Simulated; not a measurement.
**Pd in [Kr] 4d10: an all-electron calculation**

Aim: the levels, the sizes of the orbitals and the parts of the energy of neutral palladium.

Program: a radial shooting solver on a logarithmic mesh, Libxc functionals. Level of theory: Dirac Kohn-Sham, SOGGA, spin-unpolarised, spherical densities, finite nucleus. These are calculated values, not measurements, unless marked.

### Step 1. The atom as given

```
element            : palladium (Z = 46)
charge             : 0
electrons          : 46
configuration      : [Kr] 4d10
nuclear rms radius : 4.5318 fm
```

Outer shells as boxes (Hund's rule):

Pd
```
[Kr] core
4d [↑↓][↑↓][↑↓][↑↓][↑↓]
```

### Step 2. The run

Input:

```text
Z 46
configuration [Kr] 4d10
relativity Dirac
functional sogga,pbe
spin unpolarised
j_filling energy
nucleus finite rms 4.5318 fm
c 137.035999084
```

On the command line:

```
$ python run_ks.py task.json out
```

This one command runs every case of the session in turn.

Q: Predict the outcome of this run.

The runs gave:

```
                        quantity                   value
                    total energy     -5044.04157 hartree
exchange-correlation share of it                  2.80 %
                            −T/E                  1.0444
          highest occupied level        4d5/2, -3.774 eV
    most extended occupied level  4d5/2, <r> = 1.60 bohr
 radius at density 0.001 e/bohr³               4.07 bohr
    maxima of the radial density                       4
         ionisation energy, NIST         8.337 (exp.) eV
```

4 principal shells are occupied and 4 maxima appear in the radial density. Relativity lifts −T/E to 1.044. The top level binds by 3.774 eV, 45 % of the NIST ionisation energy of 8.337 eV; the potential of a semilocal functional falls off too fast, so its top eigenvalue is too shallow. 

**Sources of the measured values.**

NIST reports: ionisation energy of Pd 8.33684 eV.

Timing: the run behind this took 0.11 s (wall time) on one thread of Arm Neoverse V2. The host was shared with other jobs.
